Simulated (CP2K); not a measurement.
**NbAu2 under changes of volume**

One of the cells (16.687 Å³/atom); the others are scaled copies at fixed shape and fractional positions:

```xyz
3
Lattice="4.6100 0.0000 0.0000 -2.3050 3.9924 0.0000 0.0000 0.0000 2.7200" Properties=species:S:1:pos:R:3 pbc="T T T"
Au    2.3050    1.3308    1.3600
Au    0.0000    2.6616    1.3600
Nb    0.0000    0.0000    0.0000
```

| Property | Result |
| --- | --- |
| Program | CP2K 2026.2 |
| Functional | PBEsol |
| Potentials or basis | POTENTIAL_UZH Au GTH-PBE-q11, Nb GTH-PBE-q13; TZVP-MOLOPT-PBE-GTH basis |
| Density cutoff | 6803 eV |
| k mesh | 7 × 7 × 10 |
| Occupations | fermi-dirac, width 0.05 eV |
| Spin | no spin polarisation |

| volume (Å³/atom) | energy over the lowest point (meV/atom) | pressure (GPa) |
| --- | --- | --- |
| 15.686 | 121.83 | 26.1 |
| 16.020 | 74.52 | 19.5 |
| 16.353 | 40.03 | 13.7 |
| 16.687 | 16.93 | 8.6 |
| 17.021 | ? | ? |
| 17.355 | 0.00 | -0.1 |

**Question.** What does the run at 17.021 Å³/atom give?

**Answer.** Energy over the lowest point 3.96 meV/atom; pressure 4.0 GPa.

Worked out: A Birch-Murnaghan fit of order 3 (a polynomial in V^(-2/3)) to the other rows has its minimum at 17.34 Å³/atom with B0 = V·E''(V) = 202 GPa and B' = 5.0 at fixed shape and positions, which overstates the stiffness. It gives 3.93 meV/atom at 17.021 Å³/atom, against the run's 3.96, and -dE/dV = 4.0 GPa, against 4.0.

Energies are extrapolated to zero smearing.

Caveats: with these potentials and basis sets, volumes of gold and of layered tellurides can stand 1.5 % and more from those of plane-wave programs; the potentials were made for another functional, which shifts forces and pressure; the basis of atomic orbitals isn't converged, which shifts pressures, moduli and gaps.

Time and hardware: 6 timed runs behind this (PBEsol single point; inputs of 3 atoms) needed 5.5 to 8.6 min of wall time each (median 7.1 min), on one thread of AMD EPYC 7R43 (Zen 3). Launch command: `OMP_NUM_THREADS=1 cp2k.psmp -i nbau2_eos.inp -o nbau2_eos.out`. The hosts were shared with other jobs, which can slow a run.
